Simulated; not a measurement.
# SnH₂+ (doublet): one geometry, many settings at distance Sn1–H2 = 3.725 Å

What do other methods and options give for SnH₂+ (doublet) at this geometry, and how long do they take?

Computed with an electronic-structure code, Gaussian basis. Level: the settings change from run to run.

25 further runs of the same task are left out: 6 for a known fault of the program, 19 that didn't finish.

### 1 The geometry

The geometry derives from a PBE0/def2-TZVP stationary point (not a proven minimum). One bond is set to the value named and the two fragments are kept rigid. No spin-orbit coupling is included. Elements past krypton take def2 core potentials.

3 atoms, charge 1, spin multiplicity 2.

Atoms are counted from 1 here; the program's logs count them from 0.

Bond lengths: Sn1–H3 1.655 Å.

### 2 NEVPT2(3,5)/def2-SVP

Contents of in.yaml:

```yaml
crystal:
  periodic: [false, false, false]
  atoms:
    - {symbol: Sn, position_ang: [0.000000, 0.000000, 0.689867]}
    - {symbol: H, position_ang: [0.000000, 0.000000, -3.035133]}
    - {symbol: H, position_ang: [0.000000, 0.000000, 2.345267]}
basis:
  gaussian: {orbitals: def2-SVP}
total_charge: 1
magnetization: {spin_polarized: false, initial_magnetization: 1}
correlation: {method: sc_nevpt2, electrons: all, active_space: {window: {electrons: 3, orbitals: 5}}}
output: {forces: true}
```

On the command line:

```sh
dft run in.yaml --threads 1 --pin off --events-out ev --progress --plain --max-ram 2393MiB
```

Standard output:

```text
Functional definition: HF
  name "HF"
  cite "Fock, Z. Phys. 61, 126 (1930) doi:10.1007/BF01340294"
  parent pbe
  exchange = exact_x
  correlation = 0
444 factors; integrals over basis functions are off by at most 5.3e-4 eV
mean field evaluation 1: about -5826.5785 eV, gradient 8.3e0 eV
mean field evaluation 2: about -5826.5897 eV, gradient 8.3e0 eV
mean field evaluation 4: about -5827.2063 eV, gradient 1.2e0 eV
mean field evaluation 8: about -5827.2252 eV, gradient 6.5e-4 eV
mean field -5827.22520297 eV, -214.1465763740 hartree, gradient 1.5e-6 eV, S^2 0.750000; 0 other end points of the search recorded, 0 dependent functions left out
reference -5827.22520297 eV, -214.1465763740 hartree; 12, 11 occupied and 24, 25 virtual orbitals, 444 factors
state -5828.04085763 eV, -214.1765511300 hartree
state -5828.04085763 eV, -214.1765511300 hartree; corrected -5829.82289919 eV, -214.2420399494 hartree
the calculation of the forces begins
Total energy: -5829.82289919 eV, -214.2420399494 hartree
Atom 0 at     0.000000     0.000000     0.689867 Å, force     0.000000    -0.000000    -1.366600 eV/Å
Atom 1 at     0.000000     0.000000    -3.035133 Å, force    -0.000000    -0.000000    -0.028869 eV/Å
Atom 2 at     0.000000     0.000000     2.345267 Å, force    -0.000000     0.000000     1.395469 eV/Å
Dipole moment:    -0.000000    -0.000000     0.087117 e Å
```

Run time: 0.88 s. Hardware: 1 thread of Intel Xeon Platinum 8488C, shared host.

From the report: 15 determinants; active occupations 1.91, 1.00, 0.04, 0.04, 0.01.

### 3 CASCI(3,3)/def2-SVP

Changes to in.yaml since step 2:

```diff
@@ -10,3 +10,2 @@
 magnetization: {spin_polarized: false, initial_magnetization: 1}
-correlation: {method: sc_nevpt2, electrons: all, active_space: {window: {electrons: 3, orbitals: 5}}}
-output: {forces: true}
+correlation: {active_space: {window: {electrons: 3, orbitals: 3}, fixed_orbitals: true, states: [{multiplicity: 2, weights: [1, 1, 1]}, {multiplicity: 4, weights: [1]}]}}
```

Same command.

Standard output (excerpt; [...] marks lines left out):

```text
Functional definition: HF
  name "HF"
  cite "Fock, Z. Phys. 61, 126 (1930) doi:10.1007/BF01340294"
  parent pbe
[...]
738 factors; integrals over basis functions are off by at most 1.5e-7 eV
[...]
mean field -5827.22523533 eV, -214.1465775634 hartree, gradient 2.4e-6 eV, S^2 0.750000; 0 other end points of the search recorded, 0 dependent functions left out
reference -5827.22523533 eV, -214.1465775634 hartree; 12, 11 occupied and 24, 25 virtual orbitals, 738 factors
state -5827.28698868 eV, -214.1488469570 hartree
state -5824.97316683 eV, -214.0638155724 hartree
state -5823.48057026 eV, -214.0089636603 hartree
state -5824.92233955 eV, -214.0619477042 hartree
WARN: the results are in doubt because the space or a class takes a part of the degenerate orbitals at -6.3165 eV
Total energy: -5825.16576633 eV, -214.0708934735 hartree
In doubt: the space or a class takes a part of the degenerate orbitals at -6.3165 eV
```

Wall time 0.51 s (1 thread of Intel Xeon Platinum 8488C, shared host).

From the report: 4 determinants; active occupations (of the averaged states) 1.27, 0.98, 0.75. The program marks this result as in doubt; its last lines say why.

### 4 CCSD on ROHF/def2-SVP

Changes to in.yaml since step 3:

```diff
@@ -10,2 +10,3 @@
 magnetization: {spin_polarized: false, initial_magnetization: 1}
-correlation: {active_space: {window: {electrons: 3, orbitals: 3}, fixed_orbitals: true, states: [{multiplicity: 2, weights: [1, 1, 1]}, {multiplicity: 4, weights: [1]}]}}
+hamiltonian: {pseudopotentials: {relativity: scalar}}
+correlation: {method: ccsd, electrons: all, diis_vectors: 12}
```

Launched as before.

Standard output (excerpt; [...] marks lines left out):

```text
Functional definition: HF
  name "HF"
  cite "Fock, Z. Phys. 61, 126 (1930) doi:10.1007/BF01340294"
  parent pbe
[...]
444 factors; integrals over basis functions are off by at most 5.3e-4 eV
[...]
mean field -5827.22556065 eV, -214.1465895184 hartree, gradient 1.5e-6 eV, S^2 0.750000; 0 other end points of the search recorded, 0 dependent functions left out
[...]
reference -5827.22556065 eV, -214.1465895184 hartree; 12, 11 occupied and 24, 25 virtual orbitals, 444 factors
second order -2.36160203 eV of doubles, -0.00023932 eV of singles
cycle   1  -2.69303533 eV  change   -3.3e-1 eV  update   5.9e-2
[...]
cycle   8  -2.88603288 eV  change   -2.2e-5 eV  update   2.8e-5
Total energy: -5830.11159352 eV, -214.2526492703 hartree
Relativity: scalar
```

Wall time 0.99 s (1 thread of Intel Xeon Platinum 8488C, shared host).

From the report: correlation -2.8860 eV; T1 0.006; largest double amplitude 0.07.

### 5 MP2 on ROHF/def2-SVP

Changes to in.yaml since step 4:

```diff
@@ -10,3 +10,3 @@
 magnetization: {spin_polarized: false, initial_magnetization: 1}
-hamiltonian: {pseudopotentials: {relativity: scalar}}
-correlation: {method: ccsd, electrons: all, diis_vectors: 12}
+correlation: {method: mp2, electrons: outside_noble_gas}
+output: {forces: true}
```

Same command.

Standard output (excerpt; [...] marks lines left out):

```text
Functional definition: HF
  name "HF"
  cite "Fock, Z. Phys. 61, 126 (1930) doi:10.1007/BF01340294"
  parent pbe
[...]
444 factors; integrals over basis functions are off by at most 5.3e-4 eV
[...]
mean field -5827.22520297 eV, -214.1465763740 hartree, gradient 1.5e-6 eV, S^2 0.750000; 0 other end points of the search recorded, 0 dependent functions left out
[...]
9 core orbitals not correlated: weight in the atoms' cores, before any rotation towards them, 0.999 or more for the frozen orbitals, at most 0.001 for the correlated occupied ones
reference -5827.22520297 eV, -214.1465763740 hartree; 3, 2 occupied and 24, 25 virtual orbitals, 444 factors
second order -1.30300815 eV of doubles, -0.00023917 eV of singles
[...]
Total energy: -5828.52845029 eV, -214.1944698295 hartree
Atom 0 at     0.000000     0.000000     0.689867 Å, force    -0.000000    -0.000000    -1.624175 eV/Å
Atom 1 at     0.000000     0.000000    -3.035133 Å, force    -0.000000     0.000000    -0.034161 eV/Å
Atom 2 at     0.000000     0.000000     2.345267 Å, force     0.000000     0.000000     1.658336 eV/Å
Dipole moment:    -0.000000     0.000000     0.108274 e Å
```

It took 0.66 s on 1 thread of Intel Xeon Platinum 8488C, shared host.

### 6 CCSD/def2-SVPD

Changes to in.yaml since step 5:

```diff
@@ -7,6 +7,6 @@
 basis:
-  gaussian: {orbitals: def2-SVP}
+  gaussian: {orbitals: def2-SVPD}
 total_charge: 1
 magnetization: {spin_polarized: false, initial_magnetization: 1}
-correlation: {method: mp2, electrons: outside_noble_gas}
-output: {forces: true}
+hamiltonian: {xc: {name: r2SCAN}}
+correlation: {method: ccsd, electrons: valence}
```

Same command.

Standard output (excerpt; [...] marks lines left out):

```text
Functional definition: r2SCAN
  name "r2SCAN"
  cite "Furness, Kaplan, Ning, Perdew & Sun, J. Phys. Chem. Lett. 11, 8208 (2020) doi:10.1021/acs.jpclett.0c02405"
  cite "Furness, Kaplan, Ning, Perdew & Sun, J. Phys. Chem. Lett. 11, 9248 (2020) doi:10.1021/acs.jpclett.0c03077"
  parent r2scan
[...]
584 factors; integrals over basis functions are off by at most 3.7e-4 eV
[...]
mean field -5854.52370109 eV, -215.1497776764 hartree, gradient 2.2e-6 eV, S^2 0.750000; 0 other end points of the search recorded, 0 dependent functions left out
[...]
4 core orbitals not correlated: weight in the atoms' cores, before any rotation towards them, 1.000 or more for the frozen orbitals, at most 0.000 for the correlated occupied ones
reference -5826.97896385 eV, -214.1375272533 hartree; 8, 7 occupied and 36, 37 virtual orbitals, 584 factors
second order -2.12779524 eV of doubles, -0.19741563 eV of singles
cycle   1  -2.63332781 eV  change   -3.1e-1 eV  update   5.9e-2
[...]
cycle   9  -2.81048337 eV  change    2.2e-6 eV  update   1.1e-5
Total energy: -5829.78944722 eV, -214.2408106121 hartree
```

Wall time 2.8 s (1 thread of Intel Xeon Platinum 8488C, shared host).

From the report: correlation -2.8105 eV; T1 0.016; largest double amplitude 0.07. The orbitals are Kohn-Sham ones, so correlation energy and T1 don't compare with those on Hartree-Fock orbitals.

### 7 HF/def2-SVP

Contents of in.yaml:

```yaml
crystal:
  periodic: [false, false, false]
  atoms:
    - {symbol: Sn, position_ang: [0.000000, 0.000000, 0.689867]}
    - {symbol: H, position_ang: [0.000000, 0.000000, -3.035133]}
    - {symbol: H, position_ang: [0.000000, 0.000000, 2.345267]}
basis:
  gaussian: {orbitals: def2-SVP}
total_charge: 1
magnetization: {spin_polarized: true, initial_magnetization: 1}
hamiltonian: {xc: hf}
accuracy: high
output: {orbitals: {seedname: orbitals}}
```

Launched as before.

Standard output:

```text
Functional definition: HF
  name "HF"
  cite "Fock, Z. Phys. 61, 126 (1930) doi:10.1007/BF01340294"
  parent pbe
  exchange = exact_x
  correlation = 0
777 factors; integrals over basis functions are off by at most 3.0e-9 eV
mean field evaluation 1: about -5826.6336 eV, gradient 6.4e0 eV
mean field evaluation 2: about -5826.6517 eV, gradient 6.4e0 eV
mean field evaluation 4: about -5827.2231 eV, gradient 4.0e-1 eV
mean field evaluation 8: about -5827.2256 eV, gradient 5.7e-4 eV
mean field evaluation 16: about -5826.7549 eV, gradient 2.3e0 eV
mean field evaluation 32: about -5823.7289 eV, gradient 7.6e0 eV
mean field -5827.22557113 eV, -214.1465899038 hartree, gradient 3.7e-8 eV, S^2 0.750057; 0 other end points of the search recorded, 0 dependent functions left out
reference -5827.22557113 eV, -214.1465899038 hartree; 12, 11 occupied and 24, 25 virtual orbitals, 777 factors
Total energy: -5827.22557113 eV, -214.1465899038 hartree
```

It took 0.82 s on 1 thread of Intel Xeon Platinum 8488C, shared host.

From the report: ⟨S²⟩ of the determinant 0.750 (pure doublet: 0.75).

### 8 MP2 on UHF/def2-SVP

Changes to in.yaml since step 7:

```diff
@@ -7,7 +7,5 @@
 basis:
-  gaussian: {orbitals: def2-SVP}
+  gaussian: {orbitals: def2-SVP, fitting: {mean_field: def2-universal-jkfit}}
 total_charge: 1
 magnetization: {spin_polarized: true, initial_magnetization: 1}
-hamiltonian: {xc: hf}
-accuracy: high
-output: {orbitals: {seedname: orbitals}}
+correlation: {method: mp2, electrons: valence}
```

The command is unchanged.

Standard output:

```text
Functional definition: HF
  name "HF"
  cite "Fock, Z. Phys. 61, 126 (1930) doi:10.1007/BF01340294"
  parent pbe
  exchange = exact_x
  correlation = 0
254 factors; integrals over basis functions are off by at most 6.3e-1 eV
mean field evaluation 1: about -5826.6523 eV, gradient 6.4e0 eV
mean field evaluation 2: about -5827.1663 eV, gradient 1.9e0 eV
mean field evaluation 4: about -5827.2243 eV, gradient 1.0e-1 eV
mean field evaluation 8: about -5827.0537 eV, gradient 1.3e0 eV
mean field evaluation 16: about -5827.2245 eV, gradient 4.2e-2 eV
mean field -5827.22464790 eV, -214.1465559755 hartree, gradient 2.4e-6 eV, S^2 0.750057; 2 other end points of the search recorded, 0 dependent functions left out
4 core orbitals not correlated: weight in the atoms' cores, before any rotation towards them, 1.000 or more for the frozen orbitals, at most 0.000 for the correlated occupied ones
reference -5827.22464790 eV, -214.1465559755 hartree; 8, 7 occupied and 24, 25 virtual orbitals, 254 factors
second order -1.89435482 eV of doubles, -0.00000000 eV of singles
Total energy: -5829.11900272 eV, -214.2161722312 hartree
```

Wall time 0.21 s (1 thread of Intel Xeon Platinum 8488C, shared host).

From the report: ⟨S²⟩ of the determinant 0.750 (pure doublet: 0.75).

### 9 CCSD(T) on ROHF/def2-SVP

Contents of in.yaml:

```yaml
crystal:
  periodic: [false, false, false]
  atoms:
    - {symbol: Sn, position_ang: [0.000000, 0.000000, 0.689867]}
    - {symbol: H, position_ang: [0.000000, 0.000000, -3.035133]}
    - {symbol: H, position_ang: [0.000000, 0.000000, 2.345267]}
basis:
  gaussian: {orbitals: def2-SVP}
total_charge: 1
magnetization: {spin_polarized: false, initial_magnetization: 1}
correlation: {method: ccsd_t, electrons: valence}
accuracy: high
scf: {omitted_lower_state_checks: [cluster_reference]}
```

Same command.

Standard output (excerpt; [...] marks lines left out):

```text
Functional definition: HF
  name "HF"
  cite "Fock, Z. Phys. 61, 126 (1930) doi:10.1007/BF01340294"
  parent pbe
[...]
777 factors; integrals over basis functions are off by at most 3.0e-9 eV
[...]
mean field -5827.22523535 eV, -214.1465775641 hartree, gradient 2.1e-8 eV, S^2 0.750000; 0 other end points of the search recorded, 0 dependent functions left out
4 core orbitals not correlated: weight in the atoms' cores, before any rotation towards them, 1.000 or more for the frozen orbitals, at most 0.000 for the correlated occupied ones
reference -5827.22523535 eV, -214.1465775641 hartree; 8, 7 occupied and 24, 25 virtual orbitals, 777 factors
second order -1.89671267 eV of doubles, -0.00023929 eV of singles
cycle   1  -2.25073520 eV  change   -3.5e-1 eV  update   5.8e-2
[...]
cycle  22  -2.43766381 eV  change   2.9e-10 eV  update  7.0e-10
perturbative correction -0.04754502 eV, -0.0017472472 hartree
Total energy: -5829.71044419 eV, -214.2379073042 hartree
Checks for a lower state left out: cluster_reference
```

Wall time 1.7 s (1 thread of Intel Xeon Platinum 8488C, shared host).

From the report: correlation -2.4852 eV; T1 0.006; largest double amplitude 0.07.

### 10 CCSD(T) on UHF/def2-SVP

Contents of in.yaml:

```yaml
crystal:
  periodic: [false, false, false]
  atoms:
    - {symbol: Sn, position_ang: [0.000000, 0.000000, 0.689867]}
    - {symbol: H, position_ang: [0.000000, 0.000000, -3.035133]}
    - {symbol: H, position_ang: [0.000000, 0.000000, 2.345267]}
basis:
  gaussian: {orbitals: def2-SVP, fitting: {mean_field: def2-universal-jkfit}}
total_charge: 1
magnetization: {spin_polarized: true, initial_magnetization: 1}
correlation: {method: ccsd_t, electrons: outside_noble_gas}
accuracy: high
output: {forces: true}
```

Launched as before.

Standard output (excerpt; [...] marks lines left out):

```text
Functional definition: HF
  name "HF"
  cite "Fock, Z. Phys. 61, 126 (1930) doi:10.1007/BF01340294"
  parent pbe
[...]
254 factors; integrals over basis functions are off by at most 6.3e-1 eV
[...]
mean field -5827.22464793 eV, -214.1465559769 hartree, gradient 2.3e-8 eV, S^2 0.750057; 5 other end points of the search recorded, 0 dependent functions left out
determinant -5827.22464793 eV, -214.1465559769 hartree, with singles and doubles -5829.03648257 eV, -214.2131396716 hartree
determinant -5825.52382729 eV, -214.0840519711 hartree, with singles and doubles -5826.81569391 eV, -214.1315271937 hartree
determinant -5824.98647154 eV, -214.0643045115 hartree, with singles and doubles -5826.42027189 eV, -214.1169957024 hartree
determinant -5824.94882196 eV, -214.0629209148 hartree, with singles and doubles -5826.37971157 eV, -214.1155051380 hartree
9 core orbitals not correlated: weight in the atoms' cores, before any rotation towards them, 0.999 or more for the frozen orbitals, at most 0.001 for the correlated occupied ones
reference -5827.22464793 eV, -214.1465559769 hartree; 3, 2 occupied and 24, 25 virtual orbitals, 254 factors
second order -1.30039539 eV of doubles, -0.00000000 eV of singles
cycle   1  -1.80647908 eV  change   -2.7e-2 eV  update   1.0e-2
[...]
cycle  19  -1.81063653 eV  change   1.8e-10 eV  update  5.2e-10
perturbative correction -0.02029812 eV, -0.0007459422 hartree
[...]
Total energy: -5829.05558258 eV, -214.2138415841 hartree
Atom 0 at     0.000000     0.000000     0.689867 Å, force     0.000000     0.000000    -1.737357 eV/Å
Atom 1 at     0.000000     0.000000    -3.035133 Å, force    -0.000000    -0.000000    -0.031000 eV/Å
Atom 2 at     0.000000     0.000000     2.345267 Å, force    -0.000000    -0.000000     1.768357 eV/Å
Dipole moment:    -0.000000    -0.000000     0.099588 e Å
```

Wall time 1.4 s (1 thread of Intel Xeon Platinum 8488C, shared host).

From the report: ⟨S²⟩ of the determinant 0.750 (pure doublet: 0.75); correlation -1.8309 eV; T1 0.009; largest double amplitude 0.07.

### 11 All runs side by side

Where basis and cores are those of an earlier FCI/def2-SVP run (-5829.0647 eV), and the state is the same kind, the miss against it is given. † marks a result that the program doubts.

| level | correlated | functions | energy (eV) | from FCI (meV) | time |
| --- | --- | --- | --- | --- | --- |
| NEVPT2(3,5)/def2-SVP | all | 36 | -5829.8229 |  | 0.88 s |
| CASCI(3,3)/def2-SVP (mean of several states) † |  | 36 | -5825.1658 |  | 0.51 s |
| CCSD on ROHF/def2-SVP (relativity set) | all | 36 | -5830.1116 |  | 0.99 s |
| MP2 on ROHF/def2-SVP | outside noble gas | 36 | -5828.5285 | 536.3 | 0.66 s |
| CCSD/def2-SVPD (on r2SCAN orbitals) | valence | 48 | -5829.7894 |  | 2.8 s |
| HF/def2-SVP |  | 36 | -5827.2256 | 1839.2 | 0.82 s |
| MP2 on UHF/def2-SVP | valence | 36 | -5829.1190 |  | 0.21 s |
| CCSD(T) on ROHF/def2-SVP | valence | 36 | -5829.7104 |  | 1.7 s |
| CCSD(T) on UHF/def2-SVP | outside noble gas | 36 | -5829.0556 | 9.1 | 1.4 s |

### 12 What came out

| quantity | value |
| --- | --- |
| runs | 9 |
| quickest | MP2 on UHF/def2-SVP, 0.21 s |
| slowest | CCSD/def2-SVPD (on r2SCAN orbitals), 2.8 s |

What this shows: Total energies in different bases, with other cores or another treatment of relativity can't be set against each other. CCSD/def2-SVPD (on r2SCAN orbitals) took 13 times as long as MP2 on UHF/def2-SVP; the jobs differ in more than the method. Among the correlated runs with a miss given, it spans +9 to +536 meV. Hartree-Fock, CASSCF and CASCI lack dynamic correlation by design.
